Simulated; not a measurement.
# Cs in [Xe] 6s1: an all-electron calculation

What are the levels of neutral caesium, how large are its shells, and how does its energy divide?

Program: a radial shooting solver on a logarithmic mesh, Libxc functionals. Level of theory: Dirac Kohn-Sham, PBE, spin-unpolarised, spherical densities, finite nucleus. These are calculated values, not measurements, unless marked.

## Step 1: What is computed

| Quantity | Value |
| --- | --- |
| element | caesium (Z = 55) |
| charge | 0 |
| electrons | 55 |
| configuration | [Xe] 6s1 |
| nuclear rms radius | 4.8041 fm |

Outer shells as boxes (Hund's rule):

Cs
```
[Xe] core
6s [↑ ]
```

## Step 2: The calculation

Input:

```text
Z 55
configuration [Xe] 6s1
relativity Dirac
functional pbe,pbe
spin unpolarised
j_filling energy
nucleus finite rms 4.8041 fm
c 137.035999084
```

On the command line:

```bash
$ python run_ks.py task.json out
```

The same process makes all the runs of this session.

Q: Predict the outcome of this run.

**Answer**, as computed:

```
                        quantity                   value
                    total energy      -7789.9785 hartree
exchange-correlation share of it                  2.47 %
                            −T/E                  1.0648
          highest occupied level        6s1/2, -2.086 eV
    most extended occupied level  6s1/2, <r> = 5.69 bohr
 radius at density 0.001 e/bohr³               4.72 bohr
    maxima of the radial density                       4
         ionisation energy, NIST         3.894 (exp.) eV
```

**Reading.** 6 principal shells are occupied and 4 maxima appear in the radial density; where shells overlap, one shows as a shoulder or not at all. Relativity lifts −T/E to 1.065. Minus the highest eigenvalue, 2.086 eV, is 54 % of the tabulated ionisation energy (3.894 eV); the potential of a semilocal functional falls off too fast, so its top eigenvalue is too shallow. Spin polarisation and multiplet splitting are left out.

**Sources of the measured values.**

NIST reports: ionisation energy of Cs 3.89391 eV.

Cost: the run behind this took 0.18 s of wall time on one thread (processor not recorded).
